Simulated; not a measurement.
# Cu: which structure is lowest

2 trial structures of Cu are relaxed, then compared.

Method: DFT PBE, scalar-relativistic, plane waves, PAW.

## 1. The starting structure

Symmetry: P6_3/mmc, No. 194, hexagonal system. The conventional cell has a = 2.534 Å, b = 2.534 Å, c = 4.113 Å, α = 90.00°, β = 90.00°, γ = 120.00°. Cu (site symmetry -6m2) has 12 Cu at 2.52 to 2.53 Å as nearest neighbours.

As a file:

```xyz
2
Lattice="2.5341 0.0000 0.0000 -1.2670 2.1946 0.0000 0.0000 0.0000 4.1126" Properties=species:S:1:pos:R:3 pbc="T T T"
Cu    0.0000    1.4631    1.0281
Cu    1.2670    0.7315    3.0844
```

This is candidate A: structure listed in a database for this formula (P6_3/mmc, No. 194).

## 2. A first look at the start (candidate A)

input.yaml

```yaml
crystal:
  lattice:
    - [2.5340966698, 0.0, 0.0]
    - [-1.2670483349, 2.1945920917, 0.0]
    - [0.0, 0.0, 4.112571]
  atoms:
    - { symbol: Cu, position: [0.33333333, 0.66666667, 0.25] }
    - { symbol: Cu, position: [0.66666667, 0.33333333, 0.75] }
basis:
  ecutwfc: 420
kpoints:
  mp_grid: { grid: [9, 9, 4] }
hamiltonian:
  xc: pbe
scf:
  occupations: { method: gaussian, width: 0.1 }
  lower_state_search: "off"
output:
  forces: true
  stress: true
  eigenvalues: true
```

Output (excerpt; [...] marks lines left out):

```text
[...]
SCF converged after 6 iterations
Free energy (F): -13250.311909 eV
[...]
E sigma→0 (E₀):  -13250.308438 eV
Entropy (-TS):   -0.006941 eV (-3.471 meV/atom)
Fermi energy:    17.439780 eV
[...]
--- Forces (eV/Å), atoms counted from 1 ---
  atom   1  Cu     0.00000000    -0.00000000     0.00000000
  atom   2  Cu     0.00000000     0.00000000    -0.00000000
[...]
--- Stress (GPa, compression-positive) ---
        6.177470       0.000000       0.000000
       -0.000000       6.177470       0.000000
        0.000000       0.000000       9.807443
  P = ⅓ Tr σ = 7.3875 GPa (73.875 kbar)
--- Band table (eV; the first three rows and the last of 36) ---
  k-point 0: bands = ["-95.1695", "-95.1531", "-52.5937", "-52.4944", "-52.4944", "-52.4755", "-52.4755", "-52.4693", "7.8138", "12.2127", "14.3974", "14.4338", "14.4338", "14.6605", "14.6605", "14.9448", "14.9448", "15.7556", "15.7556", "16.3894", "21.4825", "38.9969", "39.4357"]
[...]
```

Run time: 1 s. Hardware: 1 thread of an x86-64 CPU, shared host; peak memory 0.32 GiB.

The probe gives pressure 7.4 GPa, largest force 0.00 eV/Å, gap on this mesh none (metal). Stress or forces are large, so a loose relaxation on a coarse mesh comes first.

## 3. A loose first relaxation (candidate A)

input.yaml: that of step 2 with these lines changed.

```diff
@@ -21 +21,6 @@
   eigenvalues: true
+relax:
+  adjacent_minimum: "off"
+  f_tol: 0.04
+  max_steps: 70
+  cell: { stress_tol: 0.4 }
```

Output:

```text
Warning: RAYON_NUM_THREADS=1 ignored (pool sized by the plan → 1); use --threads N
Engine: dft, x86_64-unknown-linux-gnu
Pseudopotentials: kind: paw
Pseudopotential: Cu, paw, valence charge 19, recommended cutoff 420 eV (normal), Cu.paw
Functional definition: PBE
  parameter kappa = 0.804
  parameter beta = 0.06672455060314922
  exchange = pbe_x(kappa = kappa, mu = beta*pi^2/3)
  correlation = pbe_c(beta = beta)
Crystal: 2 atoms, lattice volume = 22.871 Å³
Basis set: ecut = 420 eV, 451 PW (Γ), exchange–correlation on 36×36×60 points (8 copies of the dense FFT grid, shifted against one another)
Bands: 23, of which v1, the nominal top of the filled ones, is band 19 counted from 1 (18 counted from 0)
Symmetry: 24 space group operations
Space group: P63/mmc (ITA 194), of the structure as read, at distance tolerance 2.8e-5 Å
k-points: 36 of 324
Non-local potential: Cu, projectors of the file, l = 0: 3, l = 1: 2, l = 2: 3, l = 3: 1
PAW form: soft (Blöchl's): semilocal exchange-correlation on the pseudo side does not see the compensation charge
PAW one-centre angular grid: Cu, 590 points (default); XC on 64 Gauss nodes
Initial density: superposition of atomic densities (neutral atoms: chi_scale 0, normalization atom), corrected by the library's trained network
Initial wavefunctions: pseudopotential atomic-orbital guess
Functional: x = pbe(κ = 0.804, μ = 0.2195149727645171), c = pbe(β = 0.06672455060314922)
SCF iter   1: F=—  HF=-13250.311491 eV  |F-HF|=—  |Δ(HF+E_count)|=         —  Δρ=1.65e-3  dr2=2.59e-4  ethr=1.77e-3  ⟨swp⟩=5.0  Hψ=3055  notcnv=0
preconditioner: auto → none  [metal: Δε(μ)=0.084 eV  Ē_g=11.184 eV  σ=0.100 eV  W_gap=0.43  n_scr=8 (ndim 8)  ℏωp=36.4 eV  f_vac=0.000  D(μ)=1.38/eV (n_scr^D=22)  sad-step TF]
SCF iter   2: F=—  HF=-13250.311861 eV  |F-HF|=—  |Δ(HF+E_count)|=   3.70e-4  Δρ=1.05e-3  dr2=1.27e-4  ethr=6.82e-7  ⟨swp⟩=2.4  Hψ=1881  notcnv=0
SCF iter   3: F=—  HF=-13250.311916 eV  |F-HF|=—  |Δ(HF+E_count)|=   5.51e-5  Δρ=3.24e-4  dr2=1.18e-5  ethr=3.35e-7  ⟨swp⟩=2.0  Hψ=1215  notcnv=0
SCF iter   4: F=—  HF=-13250.311909 eV  |F-HF|=—  |Δ(HF+E_count)|=   7.56e-6  Δρ=5.62e-5  dr2=4.66e-7  ethr=3.12e-8  ⟨swp⟩=2.1  Hψ=1324  notcnv=0
iter 5 did not close the SCF: its close was put off for the readings that it lacked (scf_convergence_deferred on its scf_iter line)
SCF iter   5: F=-13250.311909 eV  HF=-13250.311909 eV  |F-HF|=1.16e-8  |Δ(HF+E_count)|=   1.53e-8  Δρ=8.42e-6  dr2=4.33e-9  ethr=1.23e-9  ⟨swp⟩=2.6  Hψ=1208  notcnv=0
SCF iter   6: F=-13250.311909 eV  HF=-13250.311909 eV  |F-HF|=1.50e-9  |Δ(HF+E_count)|=   1.39e-8  Δρ=1.78e-6  dr2=2.53e-10  ethr=1.14e-11  ⟨swp⟩=2.7  Hψ=2709  notcnv=0
SCF 1 converged in 6 iterations: F = -13250.311909 eV  dr2 = 2.53e-10
relax step   1: F+E_penalty+E_count = -13250.31190870 eV  Δ(F+E_penalty+E_count) = +0.000e0 eV  max|allowed force component| = 5.551e-17 eV/Å  Δτ_max = 0.0000 Å  P = +7.387 GPa  Ω = 22.871 Å³  (6 SCF iters, dr2 threshold 1.00e-7 eV, accepted)
Crystal: 2 atoms, lattice volume = 23.389 Å³
Basis set: ecut = 420 eV, 463 PW (Γ), exchange–correlation on 36×36×60 points (8 copies of the dense FFT grid, shifted against one another)
Initial density: handed on by an earlier stage of this run
Initial wavefunctions: those handed on with the density
iter 1 solved again at ethr=3.14e-5 eV; its pass at ethr=3.10e-3 eV (dr2=1.19e-2 eV) is discarded
SCF iter   1: F=—  HF=-13250.333610 eV  |F-HF|=—  |Δ(HF+E_count)|=         —  Δρ=8.97e-3  dr2=1.20e-2  ethr=3.14e-5  ⟨swp⟩=1.1  Hψ=3986  notcnv=0
preconditioner: auto → none  [insulator: Δε(μ)=0.133 eV  Ē_g=11.035 eV  σ=0.100 eV  W_gap=0.57  n_scr=8 (ndim 8)  ℏωp=36.0 eV  f_vac=0.000  D(μ)=1.16/eV (n_scr^D=8)  ε∞_Penn≈11.7]
SCF iter   2: F=—  HF=-13250.331152 eV  |F-HF|=—  |Δ(HF+E_count)|=   2.46e-3  Δρ=7.70e-4  dr2=4.61e-5  ethr=3.14e-5  ⟨swp⟩=2.1  Hψ=1114  notcnv=0
SCF iter   3: F=—  HF=-13250.331048 eV  |F-HF|=—  |Δ(HF+E_count)|=   1.04e-4  Δρ=5.29e-4  dr2=5.44e-5  ethr=1.21e-7  ⟨swp⟩=2.0  Hψ=1515  notcnv=0
SCF iter   4: F=—  HF=-13250.331028 eV  |F-HF|=—  |Δ(HF+E_count)|=   2.00e-5  Δρ=6.30e-5  dr2=2.18e-7  ethr=1.21e-7  ⟨swp⟩=2.0  Hψ=1131  notcnv=0
iter 5 did not close the SCF: its close was put off for the readings that it lacked (scf_convergence_deferred on its scf_iter line)
SCF iter   5: F=-13250.331029 eV  HF=-13250.331029 eV  |F-HF|=1.03e-8  |Δ(HF+E_count)|=   6.99e-7  Δρ=7.01e-6  dr2=9.23e-9  ethr=5.75e-10  ⟨swp⟩=2.0  Hψ=1511  notcnv=0
SCF iter   6: F=-13250.331029 eV  HF=-13250.331029 eV  |F-HF|=2.73e-11  |Δ(HF+E_count)|=   1.05e-9  Δρ=6.96e-7  dr2=5.15e-11  ethr=2.43e-11  ⟨swp⟩=2.0  Hψ=2531  notcnv=0
SCF 2 converged in 6 iterations: F = -13250.331029 eV  dr2 = 5.15e-11
relax step   2: F+E_penalty+E_count = -13250.33102903 eV  Δ(F+E_penalty+E_count) = -1.912e-2 eV  max|allowed force component| = 9.252e-18 eV/Å  Δτ_max = 0.0000 Å  P = +3.714 GPa  Ω = 23.389 Å³  energy of the carried Pulay correction = -4.476e-4 eV  (6 SCF iters, dr2 threshold 2.00e-7 eV, accepted)
Crystal: 2 atoms, lattice volume = 23.942 Å³
Basis set: ecut = 420 eV, 465 PW (Γ), exchange–correlation on 36×36×60 points (8 copies of the dense FFT grid, shifted against one another)
iter 1 solved again at ethr=3.40e-5 eV; its pass at ethr=3.10e-3 eV (dr2=1.29e-2 eV) is discarded
SCF iter   1: F=—  HF=-13250.341455 eV  |F-HF|=—  |Δ(HF+E_count)|=         —  Δρ=9.23e-3  dr2=1.31e-2  ethr=3.40e-5  ⟨swp⟩=1.1  Hψ=4068  notcnv=0
preconditioner: auto → none  [insulator: Δε(μ)=0.161 eV  Ē_g=10.845 eV  σ=0.100 eV  W_gap=0.61  n_scr=8 (ndim 8)  ℏωp=35.6 eV  f_vac=0.000  D(μ)=1.03/eV (n_scr^D=2)  ε∞_Penn≈11.8]
SCF iter   2: F=—  HF=-13250.338793 eV  |F-HF|=—  |Δ(HF+E_count)|=   2.66e-3  Δρ=8.05e-4  dr2=5.43e-5  ethr=3.40e-5  ⟨swp⟩=2.2  Hψ=1144  notcnv=0
SCF iter   3: F=—  HF=-13250.338665 eV  |F-HF|=—  |Δ(HF+E_count)|=   1.28e-4  Δρ=5.55e-4  dr2=6.11e-5  ethr=1.43e-7  ⟨swp⟩=2.0  Hψ=1516  notcnv=0
SCF iter   4: F=—  HF=-13250.338644 eV  |F-HF|=—  |Δ(HF+E_count)|=   2.03e-5  Δρ=5.98e-5  dr2=2.23e-7  ethr=1.43e-7  ⟨swp⟩=2.1  Hψ=1098  notcnv=0
iter 5 did not close the SCF: its close was put off for the readings that it lacked (scf_convergence_deferred on its scf_iter line)
SCF iter   5: F=-13250.338645 eV  HF=-13250.338645 eV  |F-HF|=1.03e-9  |Δ(HF+E_count)|=   6.66e-7  Δρ=4.17e-6  dr2=1.98e-9  ethr=5.87e-10  ⟨swp⟩=2.0  Hψ=1515  notcnv=0
SCF iter   6: F=-13250.338645 eV  HF=-13250.338645 eV  |F-HF|=3.09e-11  |Δ(HF+E_count)|=  9.99e-10  Δρ=7.88e-7  dr2=6.06e-11  ethr=5.22e-12  ⟨swp⟩=1.9  Hψ=2387  notcnv=0
SCF 3 converged in 6 iterations: F = -13250.338645 eV  dr2 = 6.06e-11
relax step   3: F+E_penalty+E_count = -13250.33864512 eV  Δ(F+E_penalty+E_count) = -7.616e-3 eV  max|allowed force component| = 1.388e-17 eV/Å  Δτ_max = 0.0000 Å  P = +0.283 GPa  Ω = 23.942 Å³  energy of the carried Pulay correction = -9.150e-4 eV  (6 SCF iters, dr2 threshold 2.00e-7 eV, accepted)
Crystal: 2 atoms, lattice volume = 23.992 Å³
iter 1 solved again at ethr=2.71e-7 eV; its pass at ethr=3.10e-3 eV (dr2=1.03e-4 eV) is discarded
SCF iter   1: F=—  HF=-13250.338724 eV  |F-HF|=—  |Δ(HF+E_count)|=         —  Δρ=8.31e-4  dr2=1.05e-4  ethr=2.71e-7  ⟨swp⟩=2.0  Hψ=3913  notcnv=0
preconditioner: auto → none  [insulator: Δε(μ)=0.139 eV  Ē_g=10.786 eV  σ=0.100 eV  W_gap=0.57  n_scr=8 (ndim 8)  ℏωp=35.6 eV  f_vac=0.000  D(μ)=1.08/eV (n_scr^D=8)  ε∞_Penn≈11.9]
SCF iter   2: F=—  HF=-13250.338699 eV  |F-HF|=—  |Δ(HF+E_count)|=   2.46e-5  Δρ=7.93e-5  dr2=6.20e-7  ethr=2.71e-7  ⟨swp⟩=2.1  Hψ=1107  notcnv=0
SCF iter   3: F=—  HF=-13250.338698 eV  |F-HF|=—  |Δ(HF+E_count)|=   9.98e-7  Δρ=5.50e-5  dr2=5.57e-7  ethr=1.63e-9  ⟨swp⟩=2.0  Hψ=1515  notcnv=0
iter 4 did not close the SCF: its close was put off for the readings that it lacked (scf_convergence_deferred on its scf_iter line)
SCF iter   4: F=-13250.338698 eV  HF=-13250.338698 eV  |F-HF|=4.00e-9  |Δ(HF+E_count)|=   1.31e-7  Δρ=6.13e-6  dr2=2.61e-9  ethr=1.46e-9  ⟨swp⟩=2.4  Hψ=1156  notcnv=0
iter 5 did not close the SCF: its close was put off for the readings that it lacked (scf_convergence_deferred on its scf_iter line)
SCF iter   5: F=-13250.338698 eV  HF=-13250.338698 eV  |F-HF|=2.00e-11  |Δ(HF+E_count)|=   4.98e-9  Δρ=2.78e-7  dr2=1.00e-11  ethr=6.86e-12  ⟨swp⟩=2.0  Hψ=1513  notcnv=0
SCF iter   6: F=-13250.338698 eV  HF=-13250.338698 eV  |F-HF|=3.64e-12  |Δ(HF+E_count)|=  5.46e-12  Δρ=5.59e-8  dr2=3.72e-13  ethr=1.00e-12  ⟨swp⟩=1.0  Hψ=1800  notcnv=0
SCF 4 converged in 6 iterations: F = -13250.338698 eV  dr2 = 3.72e-13
relax step   4: F+E_penalty+E_count = -13250.33869820 eV  Δ(F+E_penalty+E_count) = -5.308e-5 eV  max|allowed force component| = 3.469e-18 eV/Å  Δτ_max = 0.0000 Å  P = -0.002 GPa  Ω = 23.992 Å³  energy of the carried Pulay correction = -9.568e-4 eV  (6 SCF iters, dr2 threshold 2.00e-7 eV, accepted)
Initial wavefunctions: pseudopotential atomic-orbital guess (no wavefunctions were taken with the density)
iter 1 solved again at ethr=2.06e-8 eV; its pass at ethr=3.10e-3 eV (dr2=7.81e-6 eV) is discarded
SCF iter   1: F=—  HF=-13250.338497 eV  |F-HF|=—  |Δ(HF+E_count)|=         —  Δρ=1.21e-3  dr2=7.80e-6  ethr=2.06e-8  ⟨swp⟩=3.1  Hψ=5498  notcnv=0
preconditioner: auto → none  [insulator: Δε(μ)=0.136 eV  Ē_g=10.782 eV  σ=0.100 eV  W_gap=0.56  n_scr=8 (ndim 8)  ℏωp=35.6 eV  f_vac=0.000  D(μ)=1.09/eV (n_scr^D=8)  ε∞_Penn≈11.9]
SCF iter   2: F=—  HF=-13250.339226 eV  |F-HF|=—  |Δ(HF+E_count)|=   7.29e-4  Δρ=6.07e-4  dr2=2.06e-6  ethr=2.05e-8  ⟨swp⟩=1.0  Hψ=829  notcnv=0
SCF iter   3: F=—  HF=-13250.339464 eV  |F-HF|=—  |Δ(HF+E_count)|=   2.39e-4  Δρ=4.51e-5  dr2=1.24e-7  ethr=5.42e-9  ⟨swp⟩=1.5  Hψ=866  notcnv=0
SCF iter   4: F=—  HF=-13250.339465 eV  |F-HF|=—  |Δ(HF+E_count)|=   6.38e-7  Δρ=5.32e-6  dr2=1.30e-9  ethr=3.27e-10  ⟨swp⟩=2.0  Hψ=1207  notcnv=0
iter 5 did not close the SCF: its close was put off for the readings that it lacked (scf_convergence_deferred on its scf_iter line)
SCF iter   5: F=-13250.339465 eV  HF=-13250.339465 eV  |F-HF|=2.36e-11  |Δ(HF+E_count)|=   1.19e-8  Δρ=4.61e-7  dr2=1.49e-11  ethr=3.42e-12  ⟨swp⟩=2.0  Hψ=1213  notcnv=0
SCF iter   6: F=-13250.339465 eV  HF=-13250.339465 eV  |F-HF|=0.00e0  |Δ(HF+E_count)|=  2.55e-11  Δρ=2.78e-8  dr2=5.85e-14  ethr=1.00e-12  ⟨swp⟩=2.2  Hψ=2475  notcnv=0
SCF 5 converged in 6 iterations: F = -13250.339465 eV  dr2 = 5.85e-14
relax step   5: F+E_penalty+E_count = -13250.33946510 eV  Δ(F+E_penalty+E_count) = -7.669e-4 eV  max|allowed force component| = 9.252e-18 eV/Å  Δτ_max = 0.0000 Å  P = -0.054 GPa  Ω = 23.992 Å³  stress off target by 7.99e-2 GPa  SCF on the basis re-selected at this cell (its energy is not comparable with the rows above)  (6 SCF iters)
basis re-selected at this cell: Δ(F+E_penalty+E_count) = -7.669e-4 eV, ΔP = -0.052 GPa vs the last step (what re-selecting the basis moved, of the pressure what is left beyond the Pulay correction that the steps carried, after the strain that the cell walked since its last selection, with what the two solves' SCF thresholds leave and, on support functions, any second-order correction that the steps lacked; it is no measure of the basis error at this ecutwfc). This SCF's stress stands 7.99e-2 GPa from its target on what of the cell is left free (relax.cell.stress_tol is 4.00e-1 GPa) and its largest allowed force component is 9.25e-18 eV/Å (relax.f_tol is 4.00e-2 eV/Å): within both
SCF converged after 6 iterations
Free energy (F): -13250.339465 eV
Harris-Foulkes:  -13250.339465 eV  (|F-HF|=0.00e0)
Internal energy: -13250.334040 eV  (E = F + TS)
E sigma→0 (E₀):  -13250.336753 eV
Entropy (-TS):   -0.005425 eV (-2.712 meV/atom)
Fermi energy:    16.394973 eV
--- Per-component energies (eV) ---
  E_band       = -729.155410
  E_kinetic    = 599.629135
  E_local      = -8159.778702  (includes V_loc(G=0)·N_el)
  E_nonlocal   = 780.171435
  E_hartree    = 3593.151613
  E_xc         = -178.899255
  E_vxc        = -230.850333  (∫ρ·V_xc dr)
  E_paw        = -3326.265576  (= ΣΔE_a)
  E_vpaw       = -904.630677  (= ΣTr[D̂ρ^β])
  E_aug_tail   = 0.000477  (compensation charges beyond the density's cutoff)
  E_ewald      = -6558.343169
  E_smearing   = -0.005425  (= −TS)
  E_closure    = -0.000000  (closes the sum)
  Σ components = -13250.339465   (vs F -13250.339465, Δ=0.00e0)
--- Forces (eV/Å), atoms counted from 1 ---
  atom   1  Cu    -0.00000000     0.00000000     0.00000000
  atom   2  Cu     0.00000000     0.00000000    -0.00000000
  max |Σ_I F_I| component: 4.63e-18 eV/Å
--- Stress (GPa, compression-positive) ---
       -0.079863       0.000000      -0.000000
        0.000000      -0.079863      -0.000000
       -0.000000      -0.000000      -0.003275
  P = ⅓ Tr σ = -0.0543 GPa (-0.543 kbar)
--- Band table (eV; the first three rows and the last of 36) ---
  k-point 0: bands = ["-96.0846", "-96.0726", "-53.4920", "-53.4182", "-53.4182", "-53.4040", "-53.4040", "-53.3945", "7.1438", "11.4118", "13.4497", "13.5443", "13.5443", "13.7404", "13.7404", "14.0641", "14.0641", "14.7711", "14.7711", "15.3328", "19.9584", "37.8115", "38.0603"]
  k-point 1: bands = ["-96.0829", "-96.0744", "-53.4778", "-53.4161", "-53.4161", "-53.4089", "-53.4061", "-53.4061", "7.6923", "10.9299", "13.3553", "13.4898", "13.4898", "13.6524", "13.6524", "13.8279", "14.2531", "14.2531", "14.7296", "14.7296", "23.0121", "34.6595", "37.9273"]
  k-point 2: bands = ["-96.0787", "-96.0787", "-53.4434", "-53.4434", "-53.4111", "-53.4111", "-53.4111", "-53.4111", "9.2149", "9.2149", "13.2279", "13.2279", "13.5138", "13.5138", "13.5138", "13.5138", "14.5512", "14.5512", "14.5512", "14.5512", "28.4291", "28.4291", "38.4861"]
  k-point 35: bands = ["-96.0686", "-96.0686", "-53.4824", "-53.4824", "-53.4675", "-53.4675", "-53.4179", "-53.4179", "12.6248", "12.6248", "12.7256", "12.7256", "13.2230", "13.2230", "14.0207", "14.0207", "14.8019", "14.8019", "20.4874", "20.4874", "21.9340", "21.9340", "23.2254"]
--- Relaxed structure (4 steps of the walk, 4 accepted, 1 SCFs on fresh bases) ---
  F+E_penalty+E_count = -13250.33946510 eV   max|allowed force component| = 9.252e-18 eV/Å   (the final SCF, on the basis selected at the relaxed cell)
  cell:  # Å, volume = 23.9924 Å³
    - [2.5596714307904587, 1.056690111898966e-33, -2.292480242763858e-34]
    - [-1.2798357153952293, 2.2167404844057987, 1.5534322814585892e-18]
    - [-3.720453081685812e-34, 2.9110651475339825e-18, 4.228389129550652]
  atoms:
    - { symbol: Cu, position: [0.33333333333333337, 0.6666666666666667, 0.25] }
    - { symbol: Cu, position: [0.6666666666666666, 0.33333333333333337, 0.7500000000000002] }
```

Run time: 4.7 s. Hardware: 1 thread of an x86-64 CPU, shared host; peak memory 0.34 GiB.

Step by step:

```
step  E - E(step 1) (eV/cell)  largest force component (eV/Å)  pressure (GPa)  volume (Å³)
   1                   0.0000                          0.0000            7.39        22.87
   2                  -0.0191                          0.0000            3.71        23.39
   3                  -0.0267                          0.0000            0.28        23.94
   4                  -0.0268                          0.0000            0.00        23.99
   5                  -0.0276                          0.0000           -0.05        23.99
```

Step 1 is the start. Step 5 repeats the geometry before it on a plane-wave basis chosen anew for that cell, so its energy need not be comparable with the rows above.

|  | before | after | change |
| --- | --- | --- | --- |
| a (Å) | 2.534 | 2.560 | +1.0 % |
| b (Å) | 2.534 | 2.560 | +1.0 % |
| c (Å) | 4.113 | 4.228 | +2.8 % |
| volume (Å³/atom) | 11.44 | 12.00 | +4.9 % |
| shortest distance (Å) | 2.524 | 2.560 | +1.4 % |
| space group (0.01 Å) | P6_3/mmc | P6_3/mmc | same |

Forces and stress were held to the start's 24 operations: a distortion of lower symmetry was not tested.

[end of part 1 of 4]
